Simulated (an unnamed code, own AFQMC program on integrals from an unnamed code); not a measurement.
# The tungsten atom (septet): quantum Monte Carlo beside coupled cluster, def2-TZVP, part 2 of 2

unnamed code, Gaussian basis, and an in-house AFQMC program on its integrals; all values are calculated; def2-TZVP, frozen cores. Earlier steps stand in the parts before.

## (9) B2PLYP (unrestricted)

in.yaml reads:

```yaml
crystal:
  periodic: [false, false, false]
  atoms:
    - {symbol: W, position_ang: [0.000000, 0.000000, 0.000000]}
basis:
  gaussian: {orbitals: def2-TZVP}
magnetization: {spin_polarized: true, initial_magnetization: 6}
hamiltonian: {xc: {name: B2PLYP}}
correlation: {electrons: outside_noble_gas}
```

Command:

```console
$ dft run in.yaml --threads 1 --pin off --events-out ev --progress --plain --max-ram 5120MiB --backend cpu
```

The program printed (excerpt; [...] marks lines left out):

```text
Functional definition: B2PLYP
  name "B2PLYP"
  cite "Grimme, J. Chem. Phys. 124, 034108 (2006) doi:10.1063/1.2148954"
  cite "Becke, Phys. Rev. A 38, 3098 (1988) doi:10.1103/PhysRevA.38.3098"
  cite "Lee, Yang & Parr, Phys. Rev. B 37, 785 (1988) doi:10.1103/PhysRevB.37.785"
[...]
237 factors; integrals over basis functions are off by at most 1.1e-4 eV
[...]
mean field -1815.21630245 eV, -66.7079687172 hartree, gradient 2.0e-6 eV, S^2 12.001665; 0 other end points of the search recorded, 0 dependent functions left out
4 core orbitals not correlated: weight in the atoms' cores, before any rotation towards them, 1.000 or more for the frozen orbitals, at most 0.000 for the correlated occupied ones
reference -1815.21641020 eV, -66.7079726770 hartree; 6, 0 occupied and 30, 36 virtual orbitals, 237 factors
second order -1.95846580 eV of doubles, -0.00000000 eV of singles
Total energy: -1815.74519597 eV, -66.7274051955 hartree
```

Wall time 0.72 s (1 thread of AMD EPYC 7R13 (Zen 3), shared host); peak memory 1.5 GiB.

From the report: ⟨S²⟩ of the determinant 12.002 (pure septet: 12.00).

## (10) Full CI

in.yaml reads:

```yaml
hamiltonian:
  integrals:
    folder: ../ham
correlation: {method: fci}
```

Command:

```console
$ dft run in.yaml --threads 1 --pin off --events-out ev --progress --plain --max-ram 15360MiB --backend cuda --devices 0, --max-vram 18GiB
```

The program printed:

```text
Functional definition: HF
  name "HF"
  cite "Fock, Z. Phys. 61, 126 (1930) doi:10.1007/BF01340294"
  parent pbe
  exchange = exact_x
  correlation = 0
reference -1805.76035274 eV, -66.3604689747 hartree; 6, 0 occupied and 30, 36 virtual orbitals, 237 factors
state -1807.66018336 eV, -66.4302864623 hartree
Total energy: -1807.66018336 eV, -66.4302864623 hartree
```

Run time: 58 s. Hardware: 1 × NVIDIA H100 80GB HBM3 with 1 thread of AMD EPYC 7R13 (Zen 3), shared host; peak host memory 1.5 GiB.

From the report: 243,216 determinants.

## (11) CCSDT(Q) on UHF

in.yaml reads:

```yaml
crystal:
  periodic: [false, false, false]
  atoms:
    - {symbol: W, position_ang: [0.000000, 0.000000, 0.000000]}
basis:
  gaussian: {orbitals: def2-TZVP}
magnetization: {spin_polarized: true, initial_magnetization: 6}
correlation: {method: ccsdt_q, electrons: outside_noble_gas}
```

The command is unchanged.

The program printed (excerpt; [...] marks lines left out):

```text
Functional definition: HF
  name "HF"
  cite "Fock, Z. Phys. 61, 126 (1930) doi:10.1007/BF01340294"
  parent pbe
[...]
352 factors; integrals over basis functions are off by at most 5.2e-8 eV
[...]
mean field -1805.76035351 eV, -66.3604690031 hartree, gradient 3.9e-6 eV, S^2 12.005685; 1 other end points of the search recorded, 0 dependent functions left out
determinant -1805.76035351 eV, -66.3604690031 hartree, with singles and doubles -1807.63187362 eV, -66.4292460987 hartree
determinant -1803.40734258 eV, -66.2739974463 hartree, with singles and doubles -1804.78266777 eV, -66.3245397149 hartree
4 core orbitals not correlated: weight in the atoms' cores, before any rotation towards them, 0.999 or more for the frozen orbitals, at most 0.000 for the correlated occupied ones
reference -1805.76035351 eV, -66.3604690031 hartree; 6, 0 occupied and 30, 36 virtual orbitals, 352 factors
second order -1.62258545 eV of doubles, -0.00000000 eV of singles
cycle   1  -1.82221968 eV  change   -2.0e-1 eV  update   3.3e-2
[...]
cycle   9  -1.89816905 eV  change   -1.9e-7 eV  update   2.3e-7
perturbative correction -0.00146106 eV, -0.0000536930 hartree
Total energy: -1807.65998362 eV, -66.4302791220 hartree
```

Wall time 1.9 s (1 × NVIDIA H100 80GB HBM3 with 1 thread of AMD EPYC 7R13 (Zen 3), shared host); peak host memory 1.5 GiB.

From the report: ⟨S²⟩ of the determinant 12.006 (pure septet: 12.00); correlation -1.8996 eV; T1 0.006; largest double amplitude 0.04.

## (12) CCSDTQ on UHF

in.yaml: that of step 11 with these lines changed.

```diff
@@ -7,2 +7,2 @@
 magnetization: {spin_polarized: true, initial_magnetization: 6}
-correlation: {method: ccsdt_q, electrons: outside_noble_gas}
+correlation: {method: ccsdtq, electrons: outside_noble_gas}
```

The command is unchanged.

The program printed (excerpt; [...] marks lines left out):

```text
Functional definition: HF
  name "HF"
  cite "Fock, Z. Phys. 61, 126 (1930) doi:10.1007/BF01340294"
  parent pbe
[...]
352 factors; integrals over basis functions are off by at most 5.2e-8 eV
[...]
mean field -1805.76035351 eV, -66.3604690031 hartree, gradient 3.9e-6 eV, S^2 12.005685; 1 other end points of the search recorded, 0 dependent functions left out
determinant -1805.76035351 eV, -66.3604690031 hartree, with singles and doubles -1807.63187362 eV, -66.4292460987 hartree
determinant -1803.40734258 eV, -66.2739974463 hartree, with singles and doubles -1804.78266777 eV, -66.3245397149 hartree
4 core orbitals not correlated: weight in the atoms' cores, before any rotation towards them, 0.999 or more for the frozen orbitals, at most 0.000 for the correlated occupied ones
reference -1805.76035351 eV, -66.3604690031 hartree; 6, 0 occupied and 30, 36 virtual orbitals, 352 factors
second order -1.62258545 eV of doubles, -0.00000000 eV of singles
cycle   1  -1.82221968 eV  change   -2.0e-1 eV  update   3.3e-2
[...]
cycle  10  -1.89984179 eV  change   -3.7e-7 eV  update   2.2e-7
Total energy: -1807.66019530 eV, -66.4302869012 hartree
```

Wall time 3.6 s (1 × NVIDIA H100 80GB HBM3 with 1 thread of AMD EPYC 7R13 (Zen 3), shared host); peak host memory 1.5 GiB.

From the report: ⟨S²⟩ of the determinant 12.006 (pure septet: 12.00); correlation -1.8998 eV; T1 0.006; largest double amplitude 0.04.

## (13) Phaseless AFQMC, CISD trial on UHF

It reads the integrals that the CCSD(T) run on this determinant wrote.

Command:

```console
$ afqmc ham --method phaseless --trial cisd --walkers 4000 --populations 20 --least-time 60 --time-step 0.005 --steps-per-block 50 --equilibration-blocks 40 --max-blocks 4000 --target-error 0.00015 --factor-cut 1e-05 --start spin_pure --seed 3899 --release-times 0.24,0.6,1.2,2,3,4.2 --release-step 0.04 --release-every 3 --taylor-order 6
```

The program printed:

```text
orbitals 36  electrons 6 0  factors 237 of 237
reference energy -66.36046897 Eh
CCSD correlation -0.06866029 Eh in 8 cycles, weight of the determinant in the CISD state 0.9616
energy of the start -66.429136 Eh
 block  time / (1/Eh)  mean weight  energy / Eh
     1     0.250  0.9998  -66.428922
     2     0.500  1.0000  -66.429098
     3     0.750  1.0001  -66.429300
     4     1.000  1.0001  -66.429455
     5     1.250  0.9999  -66.429607
     6     1.500  1.0000  -66.429690
     7     1.750  1.0001  -66.429791
     8     2.000  0.9999  -66.429843
     9     2.250  0.9999  -66.429936
    10     2.500  1.0000  -66.429956
    11     2.750  0.9999  -66.429930
    13     3.250  0.9999  -66.429993
    15     3.750  1.0000  -66.430026
    17     4.250  1.0000  -66.430126
    19     4.750  0.9999  -66.430064
    21     5.250  1.0002  -66.430267
    23     5.750  0.9998  -66.429986
    25     6.250  1.0001  -66.429947
    27     6.750  1.0000  -66.430231
    29     7.250  0.9999  -66.430103
    31     7.750  0.9999  -66.430126
    33     8.250  1.0001  -66.429884
    35     8.750  1.0001  -66.429827
    37     9.250  0.9999  -66.429920
    39     9.750  0.9999  -66.430035
    41    10.250  0.9998  -66.429897
    43    10.750  1.0000  -66.429958
    45    11.250  0.9997  -66.430307
    47    11.750  1.0001  -66.430008
    49    12.250  0.9996  -66.429717
    51    12.750  0.9999  -66.429972
    53    13.250  1.0000  -66.429831
    55    13.750  1.0000  -66.429889
    57    14.250  0.9999  -66.429772
    59    14.750  1.0000  -66.429949
    61    15.250  1.0001  -66.430082
    63    15.750  1.0001  -66.430058
    65    16.250  1.0000  -66.430127
    67    16.750  1.0001  -66.430124
    69    17.250  1.0000  -66.429942
    71    17.750  1.0001  -66.430024
    73    18.250  0.9994  -66.429955
    75    18.750  0.9999  -66.429944
    77    19.250  1.0002  -66.429832
    79    19.750  1.0002  -66.429702
    81    20.250  1.0001  -66.429950
    83    20.750  1.0002  -66.429942
    85    21.250  0.9998  -66.431097
    87    21.750  1.0002  -66.429923
    89    22.250  1.0002  -66.429871
error from the spread of 20 populations
released: time / (1/Eh)  energy / Eh  error  mean overlap
  0.24  -66.430030  0.000034  1.0008
  0.60  -66.430371  0.000293  1.0001
  1.20  -66.430100  0.000035  0.9996
  2.00  -66.430243  0.000147  0.9991
  3.00  -66.430258  0.000070  0.9930
  4.20  -66.430199  0.000065  0.9897
energy -66.429968 +/- 0.000043 Eh
```

Hardware: 1 × NVIDIA H100 80GB HBM3 with 2 threads of AMD EPYC 7R13 (Zen 3), shared host.

Energy -1807.6515 ± 0.0012 eV. Caveats: constraint bias not in the error.

## (14) Phaseless AFQMC, single-determinant trial on UHF

It reads the integrals that the CCSD(T) run on this determinant wrote.

Command:

```console
$ afqmc ham --method phaseless --trial hf --walkers 4000 --populations 20 --least-time 40 --time-step 0.005 --steps-per-block 20 --equilibration-blocks 160 --max-blocks 4000 --target-error 0.0007499999999999999 --factor-cut 1e-05 --start spin_pure --seed 9710 --taylor-order 6
```

The program printed:

```text
orbitals 36  electrons 6 0  factors 237 of 237
reference energy -66.36046897 Eh
CCSD correlation -0.06866029 Eh in 8 cycles, weight of the determinant in the CISD state 0.9616
energy of the start -66.360469 Eh
 block  time / (1/Eh)  mean weight  energy / Eh
     1     0.100  1.0004  -66.373512
     2     0.200  1.0004  -66.383863
     3     0.300  1.0006  -66.392341
     4     0.400  1.0004  -66.399141
     5     0.500  1.0004  -66.405126
     6     0.600  1.0002  -66.409408
     7     0.700  1.0002  -66.412478
     8     0.800  1.0001  -66.414792
     9     0.900  1.0002  -66.416745
    10     1.000  1.0002  -66.419091
    13     1.300  1.0001  -66.422190
    19     1.900  0.9999  -66.425263
    25     2.500  0.9999  -66.426247
    31     3.100  1.0001  -66.430688
    37     3.700  0.9999  -66.429749
    43     4.300  1.0002  -66.429844
    49     4.900  1.0000  -66.427451
    55     5.500  0.9999  -66.427735
    61     6.100  1.0000  -66.427554
    67     6.700  1.0000  -66.428706
    73     7.300  1.0001  -66.428389
    79     7.900  0.9999  -66.430076
    85     8.500  1.0001  -66.428723
    91     9.100  0.9999  -66.426629
    97     9.700  0.9997  -66.426847
   103    10.300  1.0001  -66.427359
   109    10.900  0.9999  -66.428556
   115    11.500  0.9998  -66.427495
   121    12.100  1.0000  -66.429228
   127    12.700  1.0001  -66.428180
   133    13.300  1.0001  -66.425937
   139    13.900  1.0001  -66.427361
   145    14.500  1.0001  -66.425918
   151    15.100  0.9999  -66.428533
   157    15.700  1.0001  -66.426067
   163    16.300  0.9998  -66.427165
   169    16.900  1.0000  -66.427738
   175    17.500  0.9995  -66.427835
   181    18.100  0.9999  -66.427520
   187    18.700  1.0001  -66.427558
   193    19.300  1.0001  -66.426330
   199    19.900  0.9999  -66.427247
   205    20.500  0.9998  -66.427387
   211    21.100  1.0000  -66.428277
   217    21.700  1.0002  -66.426292
   223    22.300  0.9999  -66.426773
   229    22.900  1.0000  -66.426324
   235    23.500  1.0001  -66.427040
error from the spread of 20 populations
energy -66.427298 +/- 0.000522 Eh
```

Hardware: 1 × NVIDIA H100 80GB HBM3 with 2 threads of AMD EPYC 7R13 (Zen 3), shared host.

Energy -1807.5789 ± 0.0142 eV. Caveats: constraint bias not in the error.

## (15) AFQMC on the ladder


On the UHF determinant, counted from CCSDTQ (a yardstick, not exact):

```csv
level,energy (eV),from CCSDTQ (meV),statistical error (meV)
HF,-1805.7604,+1899.8,
MP2,-1807.3829,+277.3,
CCSD,-1807.6287,+31.5,
CCSD(T),-1807.6523,+7.9,
CCSDT(Q),-1807.6600,+0.2,
CCSDTQ,-1807.6602,0.0,
"Phaseless AFQMC, CISD trial, step 0.005, 4000 walkers",-1807.6515,+8.7,1.2
"Phaseless AFQMC, single-determinant trial, step 0.005, 4000 walkers",-1807.5789,+81.3,14.2
```

The functionals' totals stand on their own zeros and serve differences with other points: PBE -1822.402 eV; r2SCAN -1822.830 eV; PBE0 -1821.411 eV; B3LYP -1821.848 eV; wB97M-V -1818.901 eV; B2PLYP -1815.745 eV.

## (16) Outcome

This closing draws on all 2 parts.

| quantity | value |
| --- | --- |
| CCSD(T) on UHF from CCSDTQ | +7.9 meV |
| Phaseless AFQMC, CISD trial on UHF from CCSDTQ | +8.7 ± 1.2 meV |
| Phaseless AFQMC, single-determinant trial on UHF from CCSDTQ | +81.3 ± 14.2 meV |

On UHF the phaseless walk with the CISD trial lies +8.7 meV from CCSDTQ, 7 times its error bar. A single-determinant trial moves the result by +72.7 meV. Error bars are statistical and leave out the constraint, the time step and what remains of the start. W carries a core potential, and spin-orbit coupling is left out.
